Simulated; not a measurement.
# Molecular dynamics of Cs$_{3}$Pb$_{4}$Cl$_{12}$

The input (input.yaml):

```yaml
crystal:
  lattice:
    - [0.0, 0.0, 11.248593]
    - [5.812832, -5.62476, 5.624297]
    - [5.812832, 5.62476, 5.624297]
  atoms:
    - { symbol: Cs, position: [0.26997726, 0.24879479, 0.25204496] }
    - { symbol: Cs, position: [0.75348122, 0.2503998, 0.25064261] }
    - { symbol: Pb, position: [0.26233602, 0.74430613, 0.24708066] }
    - { symbol: Pb, position: [0.24804594, 0.26303673, 0.7468759] }
    - { symbol: Cl, position: [0.49343262, 0.30257231, 0.70954657] }
    - { symbol: Cl, position: [0.00748562, 0.51266375, 0.97576894] }
    - { symbol: Cl, position: [0.00971096, 0.99697647, 0.50996515] }
    - { symbol: Cl, position: [0.70842343, -0.00868492, -0.01325771] }
    - { symbol: Cl, position: [0.29505757, 0.02379714, 0.00685469] }
    - { symbol: Cl, position: [0.4682485, 0.67980265, 0.33576793] }
    - { symbol: Cs, position: [0.76343237, 0.74243049, 0.74612329] }
    - { symbol: Pb, position: [0.7605522, 0.24663423, 0.75056923] }
    - { symbol: Pb, position: [0.75029737, 0.75370818, 0.25400692] }
    - { symbol: Cl, position: [-0.01343274, 0.82147722, 0.18697904] }
    - { symbol: Cl, position: [0.48497515, 2.928e-05, 0.53388761] }
    - { symbol: Cl, position: [0.49217158, 0.50968923, -0.0107649] }
    - { symbol: Cl, position: [0.18398947, 0.51064738, 0.53570892] }
    - { symbol: Cl, position: [0.79611124, 0.5047781, 0.485982] }
    - { symbol: Cl, position: [-0.0365821, 0.17989624, 0.8478985] }
basis:
  ecutwfc: 420.0
kpoints:
  mp_grid: { grid: [1, 1, 1] }
hamiltonian:
  xc: pbesol
scf:
  occupations: { method: fermi_dirac, width: 0.05 }
  lower_state_search: "off"
md:
  timestep: 2
  n_steps: 150
  ensemble: nvt_langevin
  temperature: 2400.0
  initial_velocities: maxwell_boltzmann
  seed: 666195
  friction: 0.005
```

Command:

```bash
$ dft run input.yaml --threads 1 --pin off --max-ram 3072MiB --backend cpu --events-out ev --progress --plain --runs-dir out
```

It goes on from the last frame of an earlier run, with new velocities.

Output, in part (step lines):

```
md step     0: t =     0.00 fs  T =  2273.7 K  F+E_penalty+E_count = -76530.03793123 eV  E_kin = 5.584032 eV  (16 SCF iters)
md step     1: t =     2.00 fs  T =  2422.1 K  F+E_penalty+E_count = -76530.07960361 eV  E_kin = 5.948503 eV  (13 SCF iters)
md step     2: t =     4.00 fs  T =  2541.9 K  F+E_penalty+E_count = -76530.12025341 eV  E_kin = 6.242773 eV  (13 SCF iters)
md step     3: t =     6.00 fs  T =  2630.8 K  F+E_penalty+E_count = -76530.15639388 eV  E_kin = 6.461153 eV  (13 SCF iters)
md step     4: t =     8.00 fs  T =  2789.3 K  F+E_penalty+E_count = -76530.18938923 eV  E_kin = 6.850233 eV  (13 SCF iters)
md step     5: t =    10.00 fs  T =  2781.2 K  F+E_penalty+E_count = -76530.21772851 eV  E_kin = 6.830559 eV  (9 SCF iters)
md step     6: t =    12.00 fs  T =  2840.9 K  F+E_penalty+E_count = -76530.24152039 eV  E_kin = 6.977050 eV  (9 SCF iters)
md step     7: t =    14.00 fs  T =  2829.4 K  F+E_penalty+E_count = -76530.26121994 eV  E_kin = 6.948786 eV  (9 SCF iters)
[... lines left out ...]
md step   150: t =   300.00 fs  T =  1735.4 K  F+E_penalty+E_count = -76525.82090494 eV  E_kin = 4.262016 eV  (16 SCF iters)
```

The steps, from the saved trajectory:

```tsv
time (fs)	T (K)	potential energy less start (eV)
0.0	2274	0.000
10.0	2781	-0.180
20.0	2696	-0.225
30.0	2641	-0.001
40.0	2312	0.550
50.0	2340	1.131
60.0	2223	1.516
70.0	2365	2.146
80.0	2232	3.065
90.0	1913	3.861
100.0	1806	3.936
110.0	2228	3.585
120.0	2109	3.298
130.0	2233	2.897
140.0	2462	2.310
150.0	2737	1.976
160.0	2609	1.979
170.0	2311	2.248
180.0	2166	2.566
190.0	2064	2.793
200.0	2060	2.671
210.0	2495	2.430
220.0	2536	2.398
230.0	2508	2.488
240.0	2611	2.933
250.0	2069	3.657
260.0	1870	3.942
270.0	1817	3.922
280.0	1872	3.914
290.0	1510	4.061
300.0	1735	4.217
```

All steps were run. A run of 0.3 ps of so small a system gives no equilibrium averages. Limits of this set-up: coarse k mesh, odd electron count without spin.

Mean squared displacements from the first frame to the last, about the centre of mass: Cs 2.18 Å², Pb 1.00 Å², Cl 2.29 Å².

Last frame:

```xyz
19
Lattice="0.0000 0.0000 11.2486 5.8128 -5.6248 5.6243 5.8128 5.6248 5.6243" Properties=species:S:1:pos:R:3
Cs 4.845 -0.606 4.338
Cs 2.878 -0.246 10.632
Pb 6.351 -3.736 8.745
Pb 5.059 2.302 8.168
Cl 3.109 3.543 9.790
Cl 9.610 2.341 8.009
Cl 9.233 -3.385 8.208
Cl 0.450 0.471 5.955
Cl 1.576 -0.572 2.624
Cl 7.151 -1.931 10.853
Cs 7.850 0.565 17.136
Pb 5.527 3.458 13.425
Pb 6.269 -3.887 14.143
Cl 5.940 -3.707 5.628
Cl 2.964 2.750 7.012
Cl 3.217 -2.741 8.925
Cl 6.123 -0.694 8.157
Cl 6.090 0.917 12.522
Cl 5.252 3.031 4.672
```

The run took 24 min on 1 thread of Arm Neoverse V1 (shared host), peak memory 0.84 GiB.
